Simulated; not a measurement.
# CH₆AlBO: reading failed and doubtful runs

3 inputs were typed for CH₆AlBO. Each is run as it stands; the log then has to tell whether the result can be used.

Program: an electronic-structure code, Gaussian basis. Level of theory: the settings change from run to run. These are calculated values, not measurements.

## (1) The molecule

The geometry comes from an earlier relaxation with PBE0-D4 in a triple-zeta def2 set; it is a stationary point, not always the lowest conformer.

SMILES `C[BH][AlH][OH]`, 10 atoms, charge 0, spin multiplicity 1.

Atoms are counted from 1 here; the program's logs count them from 0.

Bond lengths: C1–B2 1.556 Å, C1–H5 1.093 Å, C1–H6 1.107 Å, C1–H7 1.091 Å, B2–Al3 2.132 Å, B2–H8 1.206 Å, Al3–O4 1.706 Å, Al3–H9 1.599 Å, O4–H10 0.956 Å. Angles: B2–C1–H5 115.1°, B2–C1–H6 101.5°, B2–C1–H7 117.5°, H5–C1–H6 105.2°, H5–C1–H7 110.1°, H6–C1–H7 106.0°, C1–B2–Al3 125.7°, C1–B2–H8 115.7°, Al3–B2–H8 118.5°, B2–Al3–O4 116.8°, B2–Al3–H9 126.0°, O4–Al3–H9 117.2°, Al3–O4–H10 122.6°.

## (2) Try 1

Input file in.yaml:

```yaml
crystal:
  periodic: [false, false, false]
  atoms:
    - {symbol: C, position_ang: [-1.353493, 0.042658, -1.154096]}
    - {symbol: B, position_ang: [-0.762344, -0.423211, 0.207279]}
    - {symbol: Al, position_ang: [1.298872, -0.374743, 0.749368]}
    - {symbol: O, position_ang: [1.921473, 1.123511, 1.277493]}
    - {symbol: H, position_ang: [-2.288428, -0.444154, -1.443590]}
    - {symbol: H, position_ang: [-1.629077, 1.090409, -0.927220]}
    - {symbol: H, position_ang: [-0.675385, 0.088966, -2.007405]}
    - {symbol: H, position_ang: [-1.566982, -0.775537, 1.033097]}
    - {symbol: H, position_ang: [2.308717, -1.613389, 0.713558]}
    - {symbol: H, position_ang: [2.829846, 1.234389, 1.554518]}
basis:
  gaussian: {orbitals: aug-pcseg-2}
magnetization: {spin_polarized: true, initial_magnetization: 1}
hamiltonian: {xc: {name: HF}}
correlation: {method: mp2}
accuracy: high
output: {forces: true}
```

On the command line:

```sh
$ dft run in.yaml --threads 2 --pin off --events-out ev --progress --plain --max-ram 4352MiB
```

Log:

```text
Error: a molecule whose nuclei and cores have a total charge of 38 cannot have a net charge of 0 together with 1 unpaired electrons
```

Run time: 0.05 s. Hardware: 2 threads of Arm Neoverse V2, shared host.

Diagnosis: The program refused the input. The number of unpaired electrons doesn't fit the electron count. Fix: make charge and initial_magnetization agree: an even electron count takes an even number of unpaired electrons.

## (3) Try 2

Input file in.yaml:

```yaml
crystal:
  periodic: [false, false, false]
  atoms:
    - {symbol: C, position_ang: [-1.436640, 0.079675, -1.104237]}
    - {symbol: B, position_ang: [-0.772662, -0.484131, 0.170830]}
    - {symbol: Al, position_ang: [1.295162, -0.221415, 0.892231]}
    - {symbol: O, position_ang: [1.857581, 1.160269, 1.376404]}
    - {symbol: H, position_ang: [-2.232980, -0.430555, -1.312948]}
    - {symbol: H, position_ang: [-1.853773, 1.075234, -0.893853]}
    - {symbol: H, position_ang: [-0.785572, -0.027809, -1.882790]}
    - {symbol: H, position_ang: [-1.615953, -0.790265, 1.001259]}
    - {symbol: H, position_ang: [2.151441, -1.472672, 0.764069]}
    - {symbol: H, position_ang: [2.786650, 1.211950, 1.595270]}
basis:
  gaussian: {orbitals: "6-31++G**", fitting: {mean_field: def2-universal-jkfit}}
hamiltonian: {xc: {name: LC-wPBE}}
accuracy: high
scf: {lower_state_search: full}
relax: {f_tol: 0.0001, max_steps: 3}
```

Same command.

Log:

```text
Functional definition: LC-wPBE
  name "LC-wPBE"
  cite "Vydrov & Scuseria, J. Chem. Phys. 125, 234109 (2006) doi:10.1063/1.2409292"
  cite "Heyd & Scuseria, J. Chem. Phys. 120, 7274 (2004) doi:10.1063/1.1668634"
  cite "Ernzerhof & Perdew, J. Chem. Phys. 109, 3313 (1998) doi:10.1063/1.476928"
  cite "Perdew, Burke & Ernzerhof, Phys. Rev. Lett. 77, 3865 (1996) doi:10.1103/PhysRevLett.77.3865"
  parent pbe
  parameter omega = 0.4/bohr
  exchange = pbe_x_sr(omega) + exact_x_lr(omega)
  correlation = pbe_c
463 factors; integrals over basis functions are off by at most 3.5e-1 eV
463 factors; integrals over basis functions are off by at most 5.0e-4 eV
mean field evaluation 1: about -10440.9591 eV, gradient 6.6e1 eV
mean field evaluation 2: about -10440.9558 eV, gradient 6.6e1 eV
mean field evaluation 4: about -10449.2648 eV, gradient 8.1e0 eV
mean field evaluation 8: about -10449.4072 eV, gradient 1.0e-1 eV
mean field evaluation 16: about -10449.4073 eV, gradient 2.9e-5 eV
mean field -10449.40725678 eV, -384.0086338242 hartree, gradient 3.0e-8 eV, S^2 0.000000; 0 other end points of the search recorded, 0 dependent functions left out
the calculation of the forces begins
reference -10449.40725678 eV, -384.0086338242 hartree; 19, 19 occupied and 97, 97 virtual orbitals, 463 factors
relax step   1: F+E_penalty+E_count = -10449.40725678 eV  Δ(F+E_penalty+E_count) = +0.000e0 eV  max|allowed force component| = 5.159e0 eV/Å  Δτ_max = 0.0000 Å  (35 SCF iters, accepted)
these checks for a lower state are left out or cut short: starts, cluster_reference, orbital_swaps, neighbouring_geometries, increment
463 factors; integrals over basis functions are off by at most 3.6e-1 eV
463 factors; integrals over basis functions are off by at most 4.8e-4 eV
mean field evaluation 32: about -10450.4565 eV, gradient 2.6e-8 eV
mean field -10450.45647708 eV, -384.0471919590 hartree, gradient 2.6e-8 eV, S^2 0.000000; 0 other end points of the search recorded, 0 dependent functions left out
the calculation of the forces begins
reference -10450.45647708 eV, -384.0471919590 hartree; 19, 19 occupied and 97, 97 virtual orbitals, 463 factors
relax step   2: F+E_penalty+E_count = -10450.45647708 eV  Δ(F+E_penalty+E_count) = -1.049e0 eV  max|allowed force component| = 2.291e0 eV/Å  Δτ_max = 0.1991 Å  (40 SCF iters, accepted)
these checks for a lower state are left out or cut short: starts, cluster_reference, orbital_swaps, neighbouring_geometries, increment
463 factors; integrals over basis functions are off by at most 3.7e-1 eV
463 factors; integrals over basis functions are off by at most 4.9e-4 eV
mean field -10450.67658922 eV, -384.0552809307 hartree, gradient 1.6e-8 eV, S^2 0.000000; 0 other end points of the search recorded, 0 dependent functions left out
the calculation of the forces begins
reference -10450.67658922 eV, -384.0552809307 hartree; 19, 19 occupied and 97, 97 virtual orbitals, 463 factors
relax step   3: F+E_penalty+E_count = -10450.67658922 eV  Δ(F+E_penalty+E_count) = -2.201e-1 eV  max|allowed force component| = 5.398e-1 eV/Å  Δτ_max = 0.1125 Å  (42 SCF iters, accepted)
Error: geometry relaxation did not converge after 3 steps: max|allowed force component| = 5.40e-1 eV/Å (threshold 1.0e-4). Raise `relax.max_steps` over both its present limit and 3, loosen `relax.f_tol`, or start from a geometry closer to equilibrium. Where this run's directory can be resumed (`checkpoint.write`), a resume goes on for up to `relax.max_steps` more
```

Run time: 12 s. Hardware: 2 threads of Arm Neoverse V2, shared host.

What is wrong: The run did not converge. The relaxation is allowed too few steps for its threshold. The start was also shaken off the relaxed geometry, so there is far to go. Cure: raise relax.max_steps.

## (4) Try 3

Input file in.yaml:

```yaml
crystal:
  periodic: [false, false, false]
  atoms:
    - {symbol: C, position_ang: [-1.353493, 0.042658, -1.154096]}
    - {symbol: B, position_ang: [-0.762344, -0.423211, 0.207279]}
    - {symbol: Al, position_ang: [1.298872, -0.374743, 0.749368]}
    - {symbol: O, position_ang: [1.921473, 1.123511, 1.277493]}
    - {symbol: H, position_ang: [-2.288428, -0.444154, -1.443590]}
    - {symbol: H, position_ang: [-1.629077, 1.090409, -0.927220]}
    - {symbol: H, position_ang: [-0.675385, 0.088966, -2.007405]}
    - {symbol: H, position_ang: [-1.566982, -0.775537, 1.033097]}
    - {symbol: H, position_ang: [2.308717, -1.613389, 0.713558]}
    - {symbol: H, position_ang: [2.829846, 1.234389, 1.554518]}
basis:
  gaussian: {orbitals: aug-pcseg-2, point_charges: [{charge: 1.00, position_ang: [6.764, -0.277, -0.858]}]}
total_charge: 1
magnetization: {spin_polarized: true, initial_magnetization: 2}
hamiltonian: {xc: {name: B97}}
output: {forces: true}
```

Same command.

Log:

```text
Error: a molecule whose nuclei and cores have a total charge of 38 cannot have a net charge of 1 together with 2 unpaired electrons
```

Wall time 0.05 s (2 threads of Arm Neoverse V2, shared host).

What is wrong: The program refused the input. The number of unpaired electrons doesn't fit the electron count. 

## (5) How the tries ended

```
try              level          ended                                                            cause    time
  1    MP2/aug-pcseg-2        refused  the number of unpaired electrons doesn't fit the electron count  0.05 s
  2  LC-wPBE/6-31++G**  not converged        the relaxation is allowed too few steps for its threshold    12 s
  3    B97/aug-pcseg-2        refused  the number of unpaired electrons doesn't fit the electron count  0.05 s
```

**Reading.** 2 refused, 1 not converged. A refusal costs next to no computing time.
